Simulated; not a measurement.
# TlBr2: one candidate structure, part 2 of 2

Where does TlBr2 go from the start given, structure listed in a database for this formula (Pnna, No. 52)?

DFT PBE, scalar-relativistic, plane waves, PAW. Earlier steps stand in the parts before.

## Step 4: Second relaxation

input.yaml reads:

```yaml
crystal:
  lattice:
    - [8.1472036263, 0.0, 0.0]
    - [0.0, 10.8876109241, 0.0]
    - [0.0, 0.0, 10.9136776746]
  atoms:
    - { symbol: Tl, position: [0.6780644656, 0.25, 0.25] }
    - { symbol: Tl, position: [0.8219355344, 0.75, 0.25] }
    - { symbol: Tl, position: [0.3219355344, 0.75, 0.75] }
    - { symbol: Tl, position: [0.1780644656, 0.25, 0.75] }
    - { symbol: Tl, position: [0.25, 0.0, 0.1777236893] }
    - { symbol: Tl, position: [0.25, 0.5, 0.3222763107] }
    - { symbol: Tl, position: [0.75, 0.0, 0.8222763107] }
    - { symbol: Tl, position: [0.75, 0.5, 0.6777236893] }
    - { symbol: Br, position: [0.3456468204, 0.1898149592, 0.0476840944] }
    - { symbol: Br, position: [0.3456468204, 0.3101850408, 0.4523159056] }
    - { symbol: Br, position: [0.1543531796, 0.6898149592, 0.4523159056] }
    - { symbol: Br, position: [0.1543531796, 0.8101850408, 0.0476840944] }
    - { symbol: Br, position: [0.6543531796, 0.8101850408, 0.9523159056] }
    - { symbol: Br, position: [0.6543531796, 0.6898149592, 0.5476840944] }
    - { symbol: Br, position: [0.8456468204, 0.3101850408, 0.5476840944] }
    - { symbol: Br, position: [0.8456468204, 0.1898149592, 0.9523159056] }
    - { symbol: Br, position: [0.9904717673, 0.0394877996, 0.3167879455] }
    - { symbol: Br, position: [0.9904717673, 0.4605122004, 0.1832120545] }
    - { symbol: Br, position: [0.5095282327, 0.5394877996, 0.1832120545] }
    - { symbol: Br, position: [0.5095282327, 0.9605122004, 0.3167879455] }
    - { symbol: Br, position: [0.0095282327, 0.9605122004, 0.6832120545] }
    - { symbol: Br, position: [0.0095282327, 0.5394877996, 0.8167879455] }
    - { symbol: Br, position: [0.4904717673, 0.4605122004, 0.8167879455] }
    - { symbol: Br, position: [0.4904717673, 0.0394877996, 0.6832120545] }
basis:
  ecutwfc: 420
kpoints:
  mp_grid: { grid: [4, 4, 4] }
hamiltonian:
  xc: pbe
scf:
  occupations: { method: gaussian, width: 0.02 }
output:
  forces: true
  stress: true
  eigenvalues: true
  write_density: true
  write_potential: true
  elf: true
  volumetric_format: npy
relax:
  adjacent_minimum: "off"
  f_tol: 0.01
  max_steps: 80
  cell: { stress_tol: 0.05 }
```

Command:

```bash
> dft run input.yaml --threads 4 --pin off --max-ram 10240MiB --backend cpu --events-out ev --progress --plain --runs-dir out
```

Output:

```text
Warning: RAYON_NUM_THREADS=4 ignored (pool sized by the plan → 4); use --threads N
Engine: dft, x86_64-unknown-linux-gnu
Pseudopotentials: kind: paw
Pseudopotential: Tl, paw, valence charge 13, recommended cutoff 420 eV (normal), Tl.paw
Pseudopotential: Br, paw, valence charge 7, recommended cutoff 420 eV (normal), Br.paw
Functional definition: PBE
  parameter kappa = 0.804
  parameter beta = 0.06672455060314922
  exchange = pbe_x(kappa = kappa, mu = beta*pi^2/3)
  correlation = pbe_c(beta = beta)
Crystal: 24 atoms, lattice volume = 968.082 Å³
Basis set: ecut = 420 eV, 18903 PW (Γ), exchange–correlation on 120×150×150 points (8 copies of the dense FFT grid, shifted against one another)
Bands: 132, of which v1, the nominal top of the filled ones, is band 108 counted from 1 (107 counted from 0)
Symmetry: 8 space group operations
Space group: Pnna (ITA 52), of the structure as read, at distance tolerance 9.9e-5 Å
k-points: 27 of 64
Non-local potential: Tl, projectors of the file, l = 0: 2, l = 1: 2, l = 2: 2, l = 3: 1
Non-local potential: Br, projectors of the file, l = 0: 2, l = 1: 2, l = 2: 2
PAW form: soft (Blöchl's): semilocal exchange-correlation on the pseudo side does not see the compensation charge
PAW one-centre angular grid: Tl, 590 points (default); XC on 64 Gauss nodes
PAW one-centre angular grid: Br, 110 points (default); XC on 64 Gauss nodes
Initial density: superposition of atomic densities (neutral atoms: chi_scale 0, normalization atom), corrected by the library's trained network
Initial wavefunctions: pseudopotential atomic-orbital guess
Functional: x = pbe(κ = 0.804, μ = 0.2195149727645171), c = pbe(β = 0.06672455060314922)
SCF iter   1: F=—  HF=-136099.729382 eV  |F-HF|=—  |Δ(HF+E_count)|=         —  Δρ=8.62e-4  dr2=2.82e-2  ethr=1.77e-3  ⟨swp⟩=6.0  Hψ=14353  notcnv=0  defer=60
preconditioner: auto → Resta (q_TF=auto, 2.125 Å⁻¹)  ε∞=3.4  [insulator: Δε(μ)=1.784 eV  Ē_g=11.239 eV  σ=0.020 eV  W_gap=1.00  n_scr=160 (ndim 8)  ℏωp=17.5 eV  f_vac=0.106  D(μ)=0.00/eV (n_scr^D=0)  ε∞_Penn≈3.4]
SCF iter   2: F=—  HF=-136099.733810 eV  |F-HF|=—  |Δ(HF+E_count)|=   4.43e-3  Δρ=4.81e-4  dr2=6.31e-3  ethr=1.31e-5  ⟨swp⟩=3.1  Hψ=7561  notcnv=0  defer=534
SCF iter   3: F=—  HF=-136099.733049 eV  |F-HF|=—  |Δ(HF+E_count)|=   7.60e-4  Δρ=1.31e-4  dr2=4.11e-4  ethr=2.92e-6  ⟨swp⟩=2.0  Hψ=4394  notcnv=0  defer=534
SCF iter   4: F=—  HF=-136099.733100 eV  |F-HF|=—  |Δ(HF+E_count)|=   5.06e-5  Δρ=4.75e-5  dr2=4.33e-5  ethr=1.90e-7  ⟨swp⟩=2.0  Hψ=5834  notcnv=0  defer=534
SCF iter   5: F=—  HF=-136099.732415 eV  |F-HF|=—  |Δ(HF+E_count)|=   6.85e-4  Δρ=1.27e-5  dr2=2.61e-6  ethr=2.00e-8  ⟨swp⟩=2.0  Hψ=4723  notcnv=0  defer=534
SCF iter   6: F=—  HF=-136099.732418 eV  |F-HF|=—  |Δ(HF+E_count)|=   3.14e-6  Δρ=3.28e-6  dr2=2.00e-7  ethr=1.21e-9  ⟨swp⟩=2.0  Hψ=5493  notcnv=0  defer=534
SCF iter   7: F=-136099.732418 eV  HF=-136099.732418 eV  |F-HF|=6.69e-10  |Δ(HF+E_count)|=   2.56e-7  Δρ=1.51e-6  dr2=3.16e-8  ethr=4.63e-11  ⟨swp⟩=15.7  Hψ=30284  notcnv=0
SCF 1 converged in 7 iterations: F = -136099.732418 eV  dr2 = 3.16e-8
relax step   1: F+E_penalty+E_count = -136099.73241806 eV  Δ(F+E_penalty+E_count) = +0.000e0 eV  max|allowed force component| = 8.837e-3 eV/Å  Δτ_max = 0.0000 Å  P = -0.008 GPa  Ω = 968.082 Å³  (7 SCF iters, dr2 threshold 1.00e-7 eV, accepted)
Initial density: handed on by an earlier stage of this run
Initial wavefunctions: pseudopotential atomic-orbital guess (no wavefunctions were taken with the density)
iter 1 solved again at ethr=1.79e-7 eV; its pass at ethr=3.10e-3 eV (dr2=3.88e-4 eV) is discarded
SCF iter   1: F=—  HF=-136099.733117 eV  |F-HF|=—  |Δ(HF+E_count)|=         —  Δρ=2.06e-6  dr2=4.69e-8  ethr=1.79e-7  ⟨swp⟩=4.2  Hψ=27036  notcnv=0
eigensolver tolerance schedule: the retry pair's looser diagonalisation over-reported the residual by 8259.84 of it (diagonalisation noise at 0.92 of the residual, at the tolerance the schedule requests for it); recorded, not acted on — ethr = c·dr2/N_el stays at c = 1.0e-1
preconditioner: auto → Resta (q_TF=auto, 2.125 Å⁻¹)  ε∞=3.4  [insulator: Δε(μ)=1.817 eV  Ē_g=11.232 eV  σ=0.020 eV  W_gap=1.00  n_scr=160 (ndim 8)  ℏωp=17.5 eV  f_vac=0.108  D(μ)=0.00/eV (n_scr^D=0)  ε∞_Penn≈3.4]
SCF iter   2: F=—  HF=-136099.732418 eV  |F-HF|=—  |Δ(HF+E_count)|=   6.99e-4  Δρ=7.41e-7  dr2=6.59e-9  ethr=2.17e-11  ⟨swp⟩=3.9  Hψ=11304  notcnv=0
SCF iter   3: F=—  HF=-136099.732418 eV  |F-HF|=—  |Δ(HF+E_count)|=   5.21e-9  Δρ=4.02e-7  dr2=2.30e-9  ethr=3.05e-12  ⟨swp⟩=2.0  Hψ=4436  notcnv=0
SCF iter   4: F=-136099.732418 eV  HF=-136099.732418 eV  |F-HF|=4.37e-10  |Δ(HF+E_count)|=   4.92e-9  Δρ=1.03e-7  dr2=2.37e-10  ethr=1.00e-12  ⟨swp⟩=7.3  Hψ=21724  notcnv=0
SCF 2 converged in 4 iterations: F = -136099.732418 eV  dr2 = 2.37e-10
relax step   2: F+E_penalty+E_count = -136099.73241808 eV  Δ(F+E_penalty+E_count) = -1.516e-8 eV  max|allowed force component| = 8.824e-3 eV/Å  Δτ_max = 0.0000 Å  P = -0.008 GPa  Ω = 968.082 Å³  stress off target by 2.13e-2 GPa  SCF on the basis re-selected at this cell (its energy is not comparable with the rows above)  (4 SCF iters)
basis re-selected at this cell: Δ(F+E_penalty+E_count) = -1.516e-8 eV, ΔP = +0.000 GPa vs the last step (what re-selecting the basis moved, of the pressure what is left beyond the Pulay correction that the steps carried, after the strain that the cell walked since its last selection, with what the two solves' SCF thresholds leave and, on support functions, any second-order correction that the steps lacked; it is no measure of the basis error at this ecutwfc). This SCF's stress stands 2.13e-2 GPa from its target on what of the cell is left free (relax.cell.stress_tol is 5.00e-2 GPa) and its largest allowed force component is 8.82e-3 eV/Å (relax.f_tol is 1.00e-2 eV/Å): within both
SCF converged after 4 iterations
Free energy (F): -136099.732418 eV
Harris-Foulkes:  -136099.732418 eV  (|F-HF|=4.37e-10)
Internal energy: -136099.732418 eV  (E = F + TS)
E sigma→0 (E₀):  -136099.732418 eV
Fermi energy:    2.064926 eV
--- Per-component energies (eV) ---
  E_band       = -1086.063043
  E_kinetic    = 4790.560286
  E_local      = -15198.239458  (includes V_loc(G=0)·N_el)
  E_nonlocal   = 3668.712516
  E_hartree    = 5405.455593
  E_xc         = -6051.826423
  E_vxc        = -2759.773761  (∫ρ·V_xc dr)
  E_paw        = -117280.673116  (= ΣΔE_a)
  E_vpaw       = -2398.234140  (= ΣTr[D̂ρ^β])
  E_aug_tail   = 0.000266  (compensation charges beyond the density's cutoff)
  E_ewald      = -11433.722082
  E_smearing   = -0.000000  (= −TS)
  E_closure    = 0.000000  (closes the sum)
  Σ components = -136099.732418   (vs F -136099.732418, Δ=0.00e0)
--- Forces (eV/Å), atoms counted from 1 ---
  atom   1  Tl    -0.00311362     0.00000000     0.00000000
  atom   2  Tl     0.00311362     0.00000000     0.00000000
  atom   3  Tl     0.00311362     0.00000000     0.00000000
  atom   4  Tl    -0.00311362     0.00000000     0.00000000
  atom   5  Tl     0.00000000     0.00000000    -0.00106227
  atom   6  Tl     0.00000000    -0.00000000     0.00106227
  atom   7  Tl     0.00000000     0.00000000     0.00106227
  atom   8  Tl     0.00000000    -0.00000000    -0.00106227
  atom   9  Br     0.00403772     0.00882425     0.00055959
  atom  10  Br     0.00403772    -0.00882425    -0.00055959
  atom  11  Br    -0.00403772     0.00882425    -0.00055959
  atom  12  Br    -0.00403772    -0.00882425     0.00055959
  atom  13  Br    -0.00403772    -0.00882425    -0.00055959
  atom  14  Br    -0.00403772     0.00882425     0.00055959
  atom  15  Br     0.00403772    -0.00882425     0.00055959
  atom  16  Br     0.00403772     0.00882425    -0.00055959
  atom  17  Br     0.00809535    -0.00202425     0.00059162
  atom  18  Br     0.00809535     0.00202425    -0.00059162
  atom  19  Br    -0.00809535    -0.00202425    -0.00059162
  atom  20  Br    -0.00809535     0.00202425     0.00059162
  atom  21  Br    -0.00809535     0.00202425    -0.00059162
  atom  22  Br    -0.00809535    -0.00202425     0.00059162
  atom  23  Br     0.00809535     0.00202425     0.00059162
  atom  24  Br     0.00809535    -0.00202425    -0.00059162
  max |Σ_I F_I| component: 1.73e-18 eV/Å
--- Stress (GPa, compression-positive) ---
       -0.009997       0.000000       0.000000
        0.000000       0.008212       0.000000
        0.000000       0.000000      -0.021320
  P = ⅓ Tr σ = -0.0077 GPa (-0.077 kbar)
--- Band table (eV; the first three rows and the last of 27) ---
  k-point 0: bands = ["-12.1538", "-12.0471", "-12.0275", "-12.0046", "-12.0018", "-11.9886", "-11.9835", "-11.9536", "-11.9388", "-11.9365", "-11.9264", "-11.9240", "-11.8964", "-11.8938", "-11.8725", "-11.8725", "-8.8993", "-8.8991", "-8.8981", "-8.8975", "-8.8857", "-8.8849", "-8.8838", "-8.8833", "-8.8404", "-8.8400", "-8.8335", "-8.8245", "-8.8220", "-8.8188", "-8.8120", "-8.8112", "-8.8104", "-8.8071", "-8.8054", "-8.8027", "-8.0567", "-8.0547", "-8.0541", "-8.0535", "-8.0532", "-8.0525", "-8.0508", "-8.0500", "-8.0487", "-8.0481", "-8.0473", "-8.0428", "-8.0400", "-8.0377", "-8.0373", "-8.0358", "-8.0328", "-8.0319", "-8.0273", "-8.0269", "-4.0478", "-3.9976", "-3.8996", "-3.8822", "-2.7651", "-2.5573", "-2.3709", "-2.0766", "-1.0200", "-0.8783", "-0.7501", "-0.7362", "-0.7228", "-0.6385", "-0.6286", "-0.6259", "-0.5924", "-0.5728", "-0.2087", "-0.1481", "-0.0769", "0.0081", "0.0918", "0.0918", "0.1340", "0.3441", "0.3633", "0.3987", "0.4144", "0.4802", "0.4998", "0.5358", "0.5460", "0.5786", "0.5966", "0.6006", "0.6342", "0.6635", "0.7138", "0.7693", "0.7857", "0.7889", "0.8311", "0.8700", "0.9133", "0.9350", "0.9552", "0.9704", "1.0471", "1.0689", "1.0958", "1.1157", "2.9735", "3.0771", "3.4856", "3.5319", "5.5338", "5.6094", "5.6560", "5.8873", "5.9898", "6.3481", "6.3704", "6.3918", "6.5293", "6.6776", "6.7963", "6.8472", "7.1367", "7.4844", "7.5075", "7.5311", "7.6297", "7.7413", "7.7995", "7.9782"]
[... 3 lines left out ...]
--- Relaxed structure (1 steps of the walk, 1 accepted, 1 SCFs on fresh bases) ---
  F+E_penalty+E_count = -136099.73241808 eV   max|allowed force component| = 8.824e-3 eV/Å   (the final SCF, on the basis selected at the relaxed cell)
  cell:  # Å, volume = 968.0823 Å³
    - [8.1472036263, 0.0, 0.0]
    - [0.0, 10.8876109241, 0.0]
    - [0.0, 0.0, 10.9136776746]
  atoms:
    - { symbol: Tl, position: [0.6780644656, 0.24999999999999997, 0.24999999999999997] }
    - { symbol: Tl, position: [0.8219355344, 0.7499999999999999, 0.24999999999999997] }
    - { symbol: Tl, position: [0.3219355344, 0.7499999999999999, 0.7499999999999999] }
    - { symbol: Tl, position: [0.1780644656, 0.24999999999999997, 0.7499999999999999] }
    - { symbol: Tl, position: [0.25, 0.0, 0.17772368929999996] }
    - { symbol: Tl, position: [0.25, 0.49999999999999994, 0.32227631069999996] }
    - { symbol: Tl, position: [0.7500000000000001, 0.0, 0.8222763106999998] }
    - { symbol: Tl, position: [0.7500000000000001, 0.49999999999999994, 0.6777236892999999] }
    - { symbol: Br, position: [0.34564682040000005, 0.1898149592, 0.047684094399999995] }
    - { symbol: Br, position: [0.34564682040000005, 0.3101850407999999, 0.45231590559999996] }
    - { symbol: Br, position: [0.15435317960000003, 0.6898149591999999, 0.45231590559999996] }
    - { symbol: Br, position: [0.15435317960000003, 0.8101850408, 0.047684094399999995] }
    - { symbol: Br, position: [0.6543531796, 0.8101850408, 0.9523159055999998] }
    - { symbol: Br, position: [0.6543531796, 0.6898149591999999, 0.5476840943999999] }
    - { symbol: Br, position: [0.8456468204, 0.3101850407999999, 0.5476840943999999] }
    - { symbol: Br, position: [0.8456468204, 0.1898149592, 0.9523159055999998] }
    - { symbol: Br, position: [0.9904717673, 0.03948779959999999, 0.3167879455] }
    - { symbol: Br, position: [0.9904717673, 0.4605122004, 0.18321205449999997] }
    - { symbol: Br, position: [0.5095282327, 0.5394877996, 0.18321205449999997] }
    - { symbol: Br, position: [0.5095282327, 0.9605122004, 0.3167879455] }
    - { symbol: Br, position: [0.009528232700000002, 0.9605122004, 0.6832120545] }
    - { symbol: Br, position: [0.009528232700000002, 0.5394877996, 0.8167879455] }
    - { symbol: Br, position: [0.4904717673, 0.4605122004, 0.8167879455] }
    - { symbol: Br, position: [0.4904717673, 0.03948779959999999, 0.6832120545] }
```

Wall time 3.3 min (4 threads of Intel Xeon Platinum 8259CL at 2.50GHz (Skylake/Cascade Lake), shared host); peak memory 4.2 GiB.

Step by step:

```csv
step,E - E(step 1) (eV/cell),largest force component (eV/Å),pressure (GPa),volume (Å³)
1,0.0000,0.0088,-0.01,968.08
2,0.0000,0.0088,-0.01,968.08
```

Step 1 is the start. Step 2 repeats the geometry before it on a plane-wave basis chosen anew for that cell, so its energy need not be comparable with the rows above.

|  | before | after | change |
| --- | --- | --- | --- |
| a (Å) | 8.147 | 8.147 | 0.0 % |
| b (Å) | 10.888 | 10.888 | 0.0 % |
| c (Å) | 10.914 | 10.914 | 0.0 % |
| volume (Å³/atom) | 40.34 | 40.34 | 0.0 % |
| shortest distance (Å) | 2.625 | 2.625 | 0.0 % |
| space group (0.01 Å) | Pnna | Pnna | same |

The run keeps the 8 symmetry operations of the start, so it could not have lowered the symmetry.

Density in a lattice plane of the grid's cell (edges 8.15 and 10.89 Å, at 0.178 of the third edge), which holds Tl and Br.

Values in e/Å³, 12 rows by 8 columns:
```
0.03 0.18 0.99 0.17 0.09 0.04 0.02 0.02
0.05 0.14 0.10 0.02 0.02 0.02 0.17 0.22
0.07 0.08 0.05 0.01 0.01 0.04 0.75 1.04
0.03 0.02 0.01 0.04 0.16 0.07 0.18 0.22
0.20 0.06 0.04 0.33 1.07 0.48 0.03 0.08
0.92 0.36 0.08 0.36 0.94 0.51 0.03 0.51
1.06 0.32 0.04 0.06 0.19 0.08 0.03 0.47
0.16 0.04 0.01 0.02 0.03 0.22 0.18 0.07
0.01 0.01 0.05 0.08 0.07 1.04 0.75 0.04
0.02 0.02 0.10 0.14 0.05 0.22 0.17 0.02
0.09 0.17 0.99 0.19 0.04 0.02 0.02 0.04
0.10 0.62 8.84 0.64 0.10 0.04 0.01 0.04
```
Columns run along the first of these edges and rows up along the second, over one cell in 8 and 12 even steps from the bottom left corner. Atoms in the plane (fractional): Tl at (0.25, 0.00), Br at (0.99, 0.46), Br at (0.51, 0.54).

ELF in the same plane.

Ten even steps from '0' (0.00) to '9' (0.88):
```
112322423564100011
001233212441000000
024431000100023331
036653000000134442
015652000000244443
001210003420134443
000000168985113320
541000489999500013
996211595019710389
388411488379700797
059511269998301791
998400014531000599
985100000002331158
430001210034443102
000025651134444200
000035663024443100
100013442013332000
421233210000000014
532422321111000146
423300322454100145
```
Columns run along the first of these edges and rows up along the second, over one cell in 18 and 20 even steps from the bottom left corner. Atoms in the plane (fractional): Tl at (0.25, 0.00), Br at (0.99, 0.46), Br at (0.51, 0.54).

Both are smooth fields of the valence electrons: close to the nuclei they are not physical.

Outside the cores ELF peaks at 0.92 beside Br, off the lines to its neighbours, 0.9 Å from Br.

## Step 5: Results

This closing draws on all 2 parts. Changes of volume or cell count from the first structure of part 1.

Formation energies count from the elements, computed with the same settings in runs not shown here.

```
                          quantity                                                                        value
                              cell  a = 8.147 Å, b = 10.888 Å, c = 10.914 Å, α = 90.00°, β = 90.00°, γ = 90.00°
                       space group                                                                Pnna (No. 52)
                            volume                                                                40.34 Å³/atom
                   gap on the mesh                                                                      1.82 eV
formation energy from the elements                                                               -0.651 eV/atom
```

**Reading.** The space group stayed Pnna, and from the first guess the volume went from 37.19 to 40.34 Å³/atom. With -0.65 eV/atom it lies under the elements, which doesn't yet make it stable against other compounds of them. Spin-orbit coupling is left out, which matters for the bands of Tl.

These are semilocal Kohn-Sham gaps, which aren't the measured quantity. Such gaps usually fall short of the measured ones; spin-orbit coupling, left out here, narrows gaps with Tl, so the two errors partly cancel.
